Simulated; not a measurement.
# H4C2O: structure and electronic properties, part 4 of 4

Aim: for H4C2O, find the equilibrium cell and compute bands, density of states and charges.

DFT PBE+D3(BJ), scalar-relativistic, plane waves, PAW. Earlier steps stand in the parts before.

**5. Static run: bands, density of states and charges**

A COD entry behind a cell of this session may itself be a prediction, so a difference from it is no test against experiment.

input.yaml

```yaml
crystal:
  lattice:
    - [4.6810385233, 0.0, -0.0015089159]
    - [0.0, 8.35607069, 0.0]
    - [-3.5173354885, 0.0, 6.5137573046]
  atoms:
    - { symbol: H, position: [0.8388081543, 0.6101377854, 0.561113819] }
    - { symbol: H, position: [0.1611918457, 0.1101377854, 0.938886181] }
    - { symbol: H, position: [0.1611918457, 0.3898622146, 0.438886181] }
    - { symbol: H, position: [0.8388081543, 0.8898622146, 0.061113819] }
    - { symbol: H, position: [0.9300472981, 0.4366668931, 0.7363391667] }
    - { symbol: H, position: [0.0699527019, 0.9366668931, 0.7636608333] }
    - { symbol: H, position: [0.0699527019, 0.5633331069, 0.2636608333] }
    - { symbol: H, position: [0.9300472981, 0.0633331069, 0.2363391667] }
    - { symbol: H, position: [0.5777250365, 0.555238957, 0.8758005635] }
    - { symbol: H, position: [0.4222749635, 0.055238957, 0.6241994365] }
    - { symbol: H, position: [0.4222749635, 0.444761043, 0.1241994365] }
    - { symbol: H, position: [0.5777250365, 0.944761043, 0.3758005635] }
    - { symbol: H, position: [0.4789027825, 0.7273807992, 0.6975663026] }
    - { symbol: H, position: [0.5210972175, 0.2273807992, 0.8024336974] }
    - { symbol: H, position: [0.5210972175, 0.2726192008, 0.3024336974] }
    - { symbol: H, position: [0.4789027825, 0.7726192008, 0.1975663026] }
    - { symbol: C, position: [0.8511064154, 0.5610677739, 0.701313236] }
    - { symbol: C, position: [0.1488935846, 0.0610677739, 0.798686764] }
    - { symbol: C, position: [0.1488935846, 0.4389322261, 0.298686764] }
    - { symbol: C, position: [0.8511064154, 0.9389322261, 0.201313236] }
    - { symbol: C, position: [0.6449016176, 0.6297689686, 0.7807381385] }
    - { symbol: C, position: [0.3550983824, 0.1297689686, 0.7192618615] }
    - { symbol: C, position: [0.3550983824, 0.3702310314, 0.2192618615] }
    - { symbol: C, position: [0.6449016176, 0.8702310314, 0.2807381385] }
    - { symbol: O, position: [0.9859285203, 0.6691579257, 0.8744090561] }
    - { symbol: O, position: [0.0140714797, 0.1691579257, 0.6255909439] }
    - { symbol: O, position: [0.0140714797, 0.3308420743, 0.1255909439] }
    - { symbol: O, position: [0.9859285203, 0.8308420743, 0.3744090561] }
basis:
  ecutwfc: 420
kpoints:
  mp_grid: { grid: [6, 4, 4] }
  band_path:
    path:
      - [0.0, 0.0, 0.0]
      - [0.0, 0.5, 0.0]
      - [0.0, 0.5, 0.5]
      - [0.0, 0.0, 0.5]
      - [0.0, 0.0, 0.0]
      - [-0.5, 0.0, 0.5]
      - [-0.5, 0.5, 0.5]
      - [0.0, 0.5, 0.0]
      - [-0.5, 0.5, 0.0]
      - [-0.5, 0.0, 0.0]
      - [0.0, 0.0, 0.0]
    npoints: 10
hamiltonian:
  xc: pbe
  dispersion: d3bj
scf:
  occupations: { method: gaussian, width: 0.02 }
  n_extra_bands: 70
output:
  forces: true
  stress: true
  eigenvalues: true
  populations: true
  dos: { projected: true, de: 0.02, nscf_kmesh: { grid: [9, 6, 6] } }
  bader: false
  write_density: true
  write_potential: true
  elf: true
  volumetric_format: npy
```

Started as:

```bash
$ dft run input.yaml --threads 8 --pin off --max-ram 22528MiB --backend cpu --events-out ev --progress --plain --runs-dir out
```

Output:

```text
Warning: RAYON_NUM_THREADS=8 ignored (pool sized by the plan → 8); use --threads N
scf.n_extra_bands = 70 over 36 filled bands (N_el = 72.0): the run solves 106 bands
Engine: dft, aarch64-unknown-linux-gnu
Pseudopotentials: kind: paw
Pseudopotential: H, paw, valence charge 1, recommended cutoff 420 eV (normal), H.paw
Pseudopotential: C, paw, valence charge 4, recommended cutoff 420 eV (normal), C.paw
Pseudopotential: O, paw, valence charge 6, recommended cutoff 420 eV (normal), O.paw
Functional definition: PBE
  parameter kappa = 0.804
  parameter beta = 0.06672455060314922
  exchange = pbe_x(kappa = kappa, mu = beta*pi^2/3)
  correlation = pbe_c(beta = beta)
Crystal: 28 atoms, lattice volume = 254.742 Å³
Basis set: ecut = 420 eV, 4951 PW (Γ), exchange–correlation on 64×120×100 points (8 copies of the dense FFT grid, shifted against one another)
Bands: 106, of which v1, the nominal top of the filled ones, is band 36 counted from 1 (35 counted from 0)
Symmetry: 4 space group operations
Space group: P21/c (ITA 14), of the structure as read, at distance tolerance 6.3e-5 Å
k-points: 42 of 96
Non-local potential: H, projectors of the file, l = 0: 2, l = 1: 1
Non-local potential: C, projectors of the file, l = 0: 2, l = 1: 2, l = 2: 1
Non-local potential: O, projectors of the file, l = 0: 2, l = 1: 2, l = 2: 1
PAW form: soft (Blöchl's): semilocal exchange-correlation on the pseudo side does not see the compensation charge
PAW one-centre angular grid: H, 110 points (default); XC on 64 Gauss nodes
PAW one-centre angular grid: C, 110 points (default); XC on 64 Gauss nodes
PAW one-centre angular grid: O, 110 points (default); XC on 64 Gauss nodes
Initial density: superposition of atomic densities (neutral atoms: chi_scale 0, normalization atom), corrected by the library's trained network
Initial wavefunctions: pseudopotential atomic-orbital guess
Functional: x = pbe(κ = 0.804, μ = 0.2195149727645171), c = pbe(β = 0.06672455060314922)
SCF iter   1: F=—  HF=-4527.806170 eV  |F-HF|=—  |Δ(HF+E_count)|=         —  Δρ=8.26e-3  dr2=8.45e-2  ethr=1.77e-3  ⟨swp⟩=6.0  Hψ=21986  notcnv=0  defer=971
preconditioner: auto → Resta (q_TF=auto, 2.210 Å⁻¹)  ε∞=1.8  [insulator: Δε(μ)=5.411 eV  Ē_g=21.425 eV  σ=0.020 eV  W_gap=1.00  n_scr=48 (ndim 8)  ℏωp=19.7 eV  f_vac=0.111  D(μ)=0.00/eV (n_scr^D=0)  ε∞_Penn≈1.8]
SCF iter   2: F=—  HF=-4527.798610 eV  |F-HF|=—  |Δ(HF+E_count)|=   7.56e-3  Δρ=3.56e-3  dr2=1.57e-2  ethr=1.17e-4  ⟨swp⟩=2.9  Hψ=6776  notcnv=0  defer=2692
SCF iter   3: F=—  HF=-4527.801581 eV  |F-HF|=—  |Δ(HF+E_count)|=   2.97e-3  Δρ=1.82e-3  dr2=5.03e-3  ethr=2.18e-5  ⟨swp⟩=2.3  Hψ=3240  notcnv=0  defer=2692
SCF iter   4: F=—  HF=-4527.801946 eV  |F-HF|=—  |Δ(HF+E_count)|=   3.65e-4  Δρ=2.83e-4  dr2=1.58e-4  ethr=6.99e-6  ⟨swp⟩=2.0  Hψ=3491  notcnv=0  defer=2692
SCF iter   5: F=—  HF=-4527.802086 eV  |F-HF|=—  |Δ(HF+E_count)|=   1.40e-4  Δρ=8.62e-5  dr2=1.83e-5  ethr=2.20e-7  ⟨swp⟩=2.0  Hψ=2893  notcnv=0  defer=2692
SCF iter   6: F=—  HF=-4527.801938 eV  |F-HF|=—  |Δ(HF+E_count)|=   1.48e-4  Δρ=2.36e-5  dr2=1.01e-6  ethr=2.54e-8  ⟨swp⟩=2.0  Hψ=3092  notcnv=0  defer=2692
SCF iter   7: F=—  HF=-4527.801940 eV  |F-HF|=—  |Δ(HF+E_count)|=   1.13e-6  Δρ=8.62e-6  dr2=2.04e-7  ethr=1.40e-9  ⟨swp⟩=2.0  Hψ=3237  notcnv=0  defer=2692
SCF iter   8: F=-4527.801940 eV  HF=-4527.801940 eV  |F-HF|=4.53e-9  |Δ(HF+E_count)|=   4.81e-8  Δρ=2.47e-6  dr2=1.44e-8  ethr=1.39e-10  ⟨swp⟩=17.5  Hψ=33968  notcnv=0
SCF 1 converged in 8 iterations: F = -4527.801940 eV  dr2 = 1.44e-8
NSCF: frozen V_eff on 101 k-points
NSCF: frozen V_eff on 112 k-points
SCF converged after 8 iterations
Free energy (F): -4527.801940 eV
Harris-Foulkes:  -4527.801940 eV  (|F-HF|=4.53e-9)
Internal energy: -4527.801940 eV  (E = F + TS)
E sigma→0 (E₀):  -4527.801940 eV
Fermi energy:    2.142206 eV
--- Per-component energies (eV) ---
  E_band       = -536.787961
  E_kinetic    = 1646.265304
  E_local      = -4445.073910  (includes V_loc(G=0)·N_el)
  E_nonlocal   = 435.806237
  E_hartree    = 1533.259832
  E_xc         = -820.549636
  E_vxc        = -1033.623527  (∫ρ·V_xc dr)
  E_paw        = -1434.457795  (= ΣΔE_a)
  E_vpaw       = -206.673225  (= ΣTr[D̂ρ^β])
  E_aug_tail   = -0.012235  (compensation charges beyond the density's cutoff)
  E_ewald      = -1441.649751
  E_disp       = -1.389986  (pairwise vdW)
  E_smearing   = -0.000000  (= −TS)
  E_closure    = -0.000000  (closes the sum)
  Σ components = -4527.801940   (vs F -4527.801940, Δ=0.00e0)
--- Forces (eV/Å), atoms counted from 1 ---
  atom   1  H      0.00190916     0.00097423    -0.00374958
  atom   2  H     -0.00190916     0.00097423     0.00374958
  atom   3  H     -0.00190916    -0.00097423     0.00374958
  atom   4  H      0.00190916    -0.00097423    -0.00374958
  atom   5  H      0.00063052    -0.00267798     0.00021107
  atom   6  H     -0.00063052    -0.00267798    -0.00021107
  atom   7  H     -0.00063052     0.00267798    -0.00021107
  atom   8  H      0.00063052     0.00267798     0.00021107
  atom   9  H     -0.00080269    -0.00128886     0.00076733
  atom  10  H      0.00080269    -0.00128886    -0.00076733
  atom  11  H      0.00080269     0.00128886    -0.00076733
  atom  12  H     -0.00080269     0.00128886     0.00076733
  atom  13  H     -0.00202267     0.00341120    -0.00220911
  atom  14  H      0.00202267     0.00341120     0.00220911
  atom  15  H      0.00202267    -0.00341120     0.00220911
  atom  16  H     -0.00202267    -0.00341120    -0.00220911
  atom  17  C      0.00177989     0.00134569     0.00330880
  atom  18  C     -0.00177989     0.00134569    -0.00330880
  atom  19  C     -0.00177989    -0.00134569    -0.00330880
  atom  20  C      0.00177989    -0.00134569     0.00330880
  atom  21  C     -0.00154770    -0.00076223     0.00250152
  atom  22  C      0.00154770    -0.00076223    -0.00250152
  atom  23  C      0.00154770     0.00076223    -0.00250152
  atom  24  C     -0.00154770     0.00076223     0.00250152
  atom  25  O     -0.00024584    -0.00089035    -0.00178360
  atom  26  O      0.00024584    -0.00089035     0.00178360
  atom  27  O      0.00024584     0.00089035     0.00178360
  atom  28  O     -0.00024584     0.00089035    -0.00178360
  max |Σ_I F_I| component: 6.51e-19 eV/Å
--- Stress (GPa, compression-positive) ---
       -0.038668       0.000000       0.000282
        0.000000       0.024415      -0.000000
        0.000283      -0.000000      -0.022895
  P = ⅓ Tr σ = -0.0124 GPa (-0.124 kbar)
--- Band table (eV; the first three rows and the last of 42) ---
  k-point 0: bands = ["-21.4573", "-21.4088", "-21.3805", "-21.3626", "-11.4505", "-11.2292", "-11.2235", "-11.1206", "-9.9572", "-9.8836", "-9.8315", "-9.7255", "-7.5218", "-7.1943", "-7.1590", "-7.0539", "-6.6517", "-6.3182", "-6.3172", "-6.2985", "-4.3927", "-4.3749", "-4.3303", "-4.2236", "-3.7017", "-3.5399", "-3.5339", "-3.4268", "-2.4194", "-2.2532", "-2.1051", "-2.1041", "-1.1381", "-0.8871", "-0.8197", "-0.6357", "5.2681", "5.4477", "5.6350", "5.8331", "6.4235", "6.5104", "6.5870", "7.1461", "7.1785", "7.2285", "8.0955", "8.6341", "8.9026", "9.0857", "9.5344", "9.8057", "9.8285", "10.0712", "10.1610", "10.2337", "10.3085", "10.7745", "11.4119", "11.6926", "11.8806", "11.9757", "12.1353", "12.2926", "12.8448", "12.9586", "13.1514", "13.1723", "13.3329", "13.7224", "13.8630", "14.0008", "14.1378", "14.1388", "14.1774", "14.4046", "14.7248", "14.8652", "15.2493", "15.5778", "15.5840", "16.2514", "16.5878", "16.9249", "17.3649", "17.3774", "17.6721", "18.0201", "18.1639", "18.4043", "18.5377", "18.9082", "19.0025", "19.3979", "19.6000", "20.0611", "20.2656", "20.3753", "20.6121", "20.7283", "20.9324", "21.2753", "21.6024", "21.6182", "21.6388", "21.8693"]
  k-point 1: bands = ["-21.4489", "-21.4140", "-21.3791", "-21.3671", "-11.4644", "-11.3252", "-11.1681", "-11.0704", "-9.9567", "-9.8620", "-9.8410", "-9.7335", "-7.5305", "-7.3994", "-7.0414", "-6.7887", "-6.6405", "-6.4203", "-6.3560", "-6.3320", "-4.3936", "-4.3677", "-4.3138", "-4.2561", "-3.6870", "-3.5616", "-3.4925", "-3.4339", "-2.3953", "-2.2642", "-2.1305", "-2.1180", "-1.1126", "-0.9353", "-0.7884", "-0.6544", "5.1381", "5.3427", "5.5805", "6.1524", "6.3253", "6.3365", "6.4824", "6.8519", "7.6323", "7.6955", "8.1175", "8.5396", "8.9562", "9.1079", "9.4923", "9.6471", "10.0547", "10.0667", "10.2487", "10.3442", "10.4982", "10.6886", "10.9053", "11.3647", "11.8941", "12.0374", "12.2889", "12.5050", "12.5366", "12.8675", "13.0211", "13.0649", "13.3428", "13.4046", "13.8615", "13.9973", "14.0093", "14.0846", "14.3587", "14.3673", "14.9813", "15.1241", "15.1861", "15.6831", "15.9822", "16.1961", "16.5536", "16.9081", "17.1770", "17.2255", "17.6647", "18.1398", "18.1652", "18.3672", "18.3757", "18.7727", "19.1210", "19.6789", "19.7747", "20.2843", "20.6120", "20.7499", "20.8354", "20.8903", "20.9729", "21.1741", "21.5139", "21.9386", "22.2361", "22.2789"]
  k-point 2: bands = ["-21.4299", "-21.4299", "-21.3747", "-21.3747", "-11.4331", "-11.4331", "-11.0830", "-11.0830", "-9.9213", "-9.9213", "-9.7732", "-9.7732", "-7.5160", "-7.5160", "-6.7953", "-6.7953", "-6.4994", "-6.4994", "-6.4407", "-6.4407", "-4.3799", "-4.3799", "-4.2895", "-4.2895", "-3.6187", "-3.6187", "-3.4574", "-3.4574", "-2.3191", "-2.3191", "-2.1461", "-2.1461", "-1.0339", "-1.0339", "-0.7171", "-0.7171", "5.1217", "5.1217", "5.9066", "5.9066", "6.3205", "6.3205", "6.5388", "6.5388", "8.1091", "8.1091", "8.3527", "8.3527", "8.9848", "8.9848", "9.4038", "9.4038", "9.9092", "9.9092", "10.4969", "10.4969", "10.7757", "10.7757", "11.1441", "11.1441", "11.7549", "11.7549", "12.1658", "12.1658", "12.7266", "12.7266", "13.0759", "13.0759", "13.3263", "13.3263", "13.7075", "13.7075", "14.0356", "14.0356", "14.1370", "14.1370", "15.3957", "15.3957", "15.7488", "15.7488", "16.0044", "16.0044", "16.9481", "16.9481", "17.1157", "17.1157", "17.6862", "17.6862", "18.3682", "18.3682", "18.7895", "18.7895", "19.1368", "19.1368", "20.0832", "20.0832", "20.9077", "20.9077", "21.2424", "21.2424", "21.3149", "21.3149", "21.6484", "21.6484", "22.3578", "22.3578"]
  k-point 41: bands = ["-21.4210", "-21.4210", "-21.3621", "-21.3621", "-11.2796", "-11.2796", "-11.2334", "-11.2334", "-10.2981", "-10.2981", "-10.0198", "-10.0198", "-7.1361", "-7.1361", "-6.7763", "-6.7763", "-6.3113", "-6.3113", "-6.1022", "-6.1022", "-4.2571", "-4.2571", "-4.1015", "-4.1015", "-3.8460", "-3.8460", "-3.5662", "-3.5662", "-2.3815", "-2.3815", "-2.2648", "-2.2648", "-1.0269", "-1.0269", "-0.7618", "-0.7618", "5.6773", "5.6773", "5.7608", "5.7608", "6.8742", "6.8742", "7.1103", "7.1103", "7.7510", "7.7510", "7.8562", "7.8562", "8.6795", "8.6795", "9.0559", "9.0559", "9.4876", "9.4876", "9.8304", "9.8304", "10.0870", "10.0870", "10.7913", "10.7913", "10.8840", "10.8840", "12.2965", "12.2965", "12.6186", "12.6186", "13.2129", "13.2129", "13.6385", "13.6385", "14.0323", "14.0323", "15.1654", "15.1654", "15.4630", "15.4630", "15.5746", "15.5746", "16.1041", "16.1041", "16.8427", "16.8427", "17.1873", "17.1873", "17.2778", "17.2778", "18.1698", "18.1698", "18.3985", "18.3985", "18.9173", "18.9173", "19.2430", "19.2430", "19.9090", "19.9090", "20.2880", "20.2880", "20.6827", "20.6827", "21.7381", "21.7381", "21.7966", "21.7966", "22.3780", "22.3780"]
--- Löwdin populations: 28 sites ---
  site symbol       q [e]
     0      H      0.8115
     1      H      0.8115
     2      H      0.8115
     3      H      0.8115
     4      H      0.8051
     5      H      0.8051
     6      H      0.8051
     7      H      0.8051
     8      H      0.8162
     9      H      0.8162
    10      H      0.8162
    11      H      0.8162
    12      H      0.8052
    13      H      0.8052
    14      H      0.8052
    15      H      0.8052
    16      C      4.0710
    17      C      4.0710
    18      C      4.0710
    19      C      4.0710
    20      C      4.0696
    21      C      4.0696
    22      C      4.0696
    23      C      4.0696
    24      O      6.3673
    25      O      6.3673
    26      O      6.3673
    27      O      6.3673
  spilling = 0.014116 (of n_electrons = 72.000000)
```

It took 49 s on 8 threads of Arm Neoverse V1, shared host; peak memory 2.4 GiB.

Per atom:

```tsv
atom	Löwdin electrons
H1	0.81
H2	0.81
H3	0.81
H4	0.81
H5	0.81
H6	0.81
H7	0.81
H8	0.81
H9	0.82
H10	0.82
H11	0.82
H12	0.82
H13	0.81
H14	0.81
H15	0.81
H16	0.81
C17	4.07
C18	4.07
C19	4.07
C20	4.07
C21	4.07
C22	4.07
C23	4.07
C24	4.07
O25	6.37
O26	6.37
O27	6.37
O28	6.37
```

The Löwdin counts miss 1.02 of the 72 electrons, which the atomic orbitals do not span, so they are no charges.

bands.tsv at the labelled points (eV, zero at the valence-band top; the bands nearest the gap):

```tsv
point	band 33	band 34	band 35	band 36	band 37	band 38	band 39	band 40
Γ	-0.56	-0.31	-0.24	-0.06	5.85	6.03	6.22	6.41
Z	-0.44	-0.44	-0.17	-0.17	6.01	6.01	6.32	6.32
D	-0.35	-0.35	-0.27	-0.27	5.90	5.90	6.32	6.32
B	-0.45	-0.45	-0.14	-0.14	5.70	5.70	6.49	6.49
Γ	-0.56	-0.31	-0.24	-0.06	5.85	6.03	6.22	6.41
A	-0.65	-0.65	-0.02	-0.02	6.07	6.07	6.44	6.44
E	-0.45	-0.45	-0.18	-0.18	6.26	6.26	6.34	6.34
Z	-0.44	-0.44	-0.17	-0.17	6.01	6.01	6.32	6.32
C2	-0.46	-0.46	-0.19	-0.19	5.88	5.88	6.82	6.82
Y2	-0.78	-0.37	-0.11	-0.10	5.45	6.51	6.67	7.29
Γ	-0.56	-0.31	-0.24	-0.06	5.85	6.03	6.22	6.41
```

Highest filled and lowest empty level along the path:

```
distance (1/Å)  highest filled (eV)  lowest empty (eV)
          0.00                -0.06               5.85
          0.15                -0.07               5.88
          0.30                -0.13               5.96
          0.47                -0.18               6.00
          0.67                -0.22               5.94
          0.86                -0.27               5.90
          1.01                -0.21               5.82
          1.16                -0.15               5.72
          1.33                -0.11               5.65
          1.52                -0.07               5.78
          1.72                -0.06               5.85
          1.99                -0.02               5.96
          2.26                 0.00               6.02
          2.47                -0.03               6.08
          2.62                -0.11               6.16
          2.77                -0.18               6.26
          3.05                -0.17               6.30
          3.32                -0.17               6.06
          3.61                -0.17               6.07
          3.91                -0.18               6.15
          4.22                -0.19               5.88
          4.37                -0.10               5.62
          4.52                -0.08               5.47
          4.75                -0.10               5.58
          5.05                -0.06               5.95
          5.36                -0.06               5.85
```

Counts of states by energy window (eV from the valence-band top), total and by projection:

| from | to | total | H 1s | C 2s | C 2p | O 2p |
| --- | --- | --- | --- | --- | --- | --- |
| -6 | -5 | 7.66 | 1.60 | 0.22 | 3.09 | 2.04 |
| -5 | -4 | 0.00 | 0.00 | 0.00 | 0.00 | 0.00 |
| -4 | -3 | 12.23 | 2.68 | 0.05 | 4.98 | 4.39 |
| -3 | -2 | 3.77 | 1.60 | 0.00 | 2.03 | 0.10 |
| -2 | -1 | 8.00 | 0.22 | 0.04 | 5.18 | 2.23 |
| -1 | 0 | 7.94 | 1.04 | 0.02 | 0.47 | 6.28 |
| 0 | 1 | 0.06 | 0.01 | 0.00 | 0.00 | 0.05 |
| 1 | 2 | 0.00 | 0.00 | 0.00 | 0.00 | 0.00 |
| 2 | 3 | 0.00 | 0.00 | 0.00 | 0.00 | 0.00 |
| 3 | 4 | 0.00 | 0.00 | 0.00 | 0.00 | 0.00 |
| 4 | 5 | 0.00 | 0.00 | 0.00 | 0.00 | 0.00 |
| 5 | 6 | 1.70 | 0.38 | 0.30 | 0.52 | 0.15 |
| 6 | 7 | 7.74 | 1.49 | 0.75 | 2.88 | 0.83 |
| 7 | 8 | 7.45 | 0.91 | 0.37 | 3.59 | 1.06 |
| 8 | 9 | 7.77 | 1.93 | 0.69 | 2.10 | 0.73 |
| 9 | 10 | 7.50 | 2.05 | 0.79 | 1.39 | 0.49 |

Below -6 eV lie 32 or so more states.

Density in a lattice plane of the grid's cell (edges 8.36 and 7.40 Å, at 0.149 of the third edge), which holds H and C.

Values in e/Å³, 10 rows by 12 columns:
```
0.40 1.71 0.44 0.03 0.01 0.03 0.05 0.29 1.17 0.31 0.03 0.10
1.77 1.74 0.46 0.08 0.02 0.06 0.10 0.12 0.16 0.07 0.05 0.69
0.46 1.15 2.04 0.47 0.03 0.03 0.04 0.05 0.03 0.01 0.02 0.17
0.06 0.42 1.30 0.29 0.03 0.02 0.01 0.02 0.02 0.02 0.04 0.03
0.03 0.06 0.07 0.04 0.13 0.28 0.05 0.01 0.02 0.14 0.45 0.15
0.05 0.03 0.01 0.03 0.44 1.71 0.40 0.10 0.03 0.31 1.17 0.29
0.10 0.06 0.02 0.08 0.46 1.74 1.77 0.69 0.05 0.07 0.16 0.12
0.04 0.03 0.03 0.47 2.04 1.15 0.46 0.17 0.02 0.01 0.03 0.05
0.01 0.02 0.03 0.29 1.30 0.42 0.06 0.03 0.04 0.02 0.02 0.02
0.05 0.28 0.13 0.04 0.07 0.06 0.03 0.15 0.45 0.14 0.02 0.01
```
Columns run along the first of these edges and rows up along the second, over one cell in 12 and 10 even steps from the bottom left corner. Atoms in the plane (fractional): H at (0.11, 0.94), H at (0.39, 0.44), C at (0.06, 0.80), C at (0.44, 0.30).

ELF in the same plane.

Values, 10 rows by 12 columns:
```
0.54 0.98 0.95 0.04 0.00 0.02 0.04 0.51 0.79 0.72 0.03 0.46
0.88 0.14 0.29 0.10 0.01 0.57 0.35 0.19 0.29 0.22 0.09 0.99
0.50 0.47 0.64 0.61 0.04 0.10 0.14 0.11 0.02 0.00 0.05 0.73
0.03 0.29 0.73 0.43 0.02 0.03 0.01 0.02 0.01 0.01 0.07 0.02
0.01 0.05 0.11 0.02 0.74 0.98 0.26 0.00 0.01 0.43 0.82 0.58
0.04 0.02 0.00 0.04 0.95 0.98 0.54 0.46 0.03 0.72 0.79 0.51
0.35 0.57 0.01 0.10 0.29 0.14 0.88 0.99 0.09 0.22 0.29 0.19
0.14 0.10 0.04 0.61 0.64 0.47 0.50 0.73 0.05 0.00 0.02 0.11
0.01 0.03 0.02 0.43 0.73 0.29 0.03 0.02 0.07 0.01 0.01 0.02
0.26 0.98 0.74 0.02 0.11 0.05 0.01 0.58 0.82 0.43 0.01 0.00
```
Columns run along the first of these edges and rows up along the second, over one cell in 12 and 10 even steps from the bottom left corner. Atoms in the plane (fractional): H at (0.11, 0.94), H at (0.39, 0.44), C at (0.06, 0.80), C at (0.44, 0.30).

Both are smooth fields of the valence electrons: close to the nuclei they are not physical.

Outside the cores ELF peaks at 1.00 at H; 0.94 beside C, off the lines to its neighbours, 0.8 Å from C; 0.92 beside O, off the lines to its neighbours, 0.6 Å from O.

**6. Summary of results**

This closing draws on all 4 parts. Changes of volume or cell count from the first structure of part 1.

| quantity | value |
| --- | --- |
| relaxed cell | a = 4.681 Å, b = 8.356 Å, c = 7.403 Å, α = 90.00°, β = 118.39°, γ = 90.00° |
| space group (0.01 Å) | P2_1/c (No. 14) |
| volume | 9.10 Å³/atom |
| gap | 5.45 eV, indirect on the path |

**Reading.** The relaxed volume is 0.6 % smaller than at the start. The start is a reported cell, which holds thermal expansion that this zero-temperature run lacks. The gap is 5.45 eV, with the valence top between Γ and A and the conduction bottom at Y2 on the path. Of the projected weight, the top eV of the valence band is O 2p (80 %), and the lowest eV of the conduction band C 2p (40 %) and H 1s (26 %).

The gaps are Kohn-Sham values of a semilocal functional, not quasiparticle or optical gaps. Such gaps usually fall short of the measured ones.
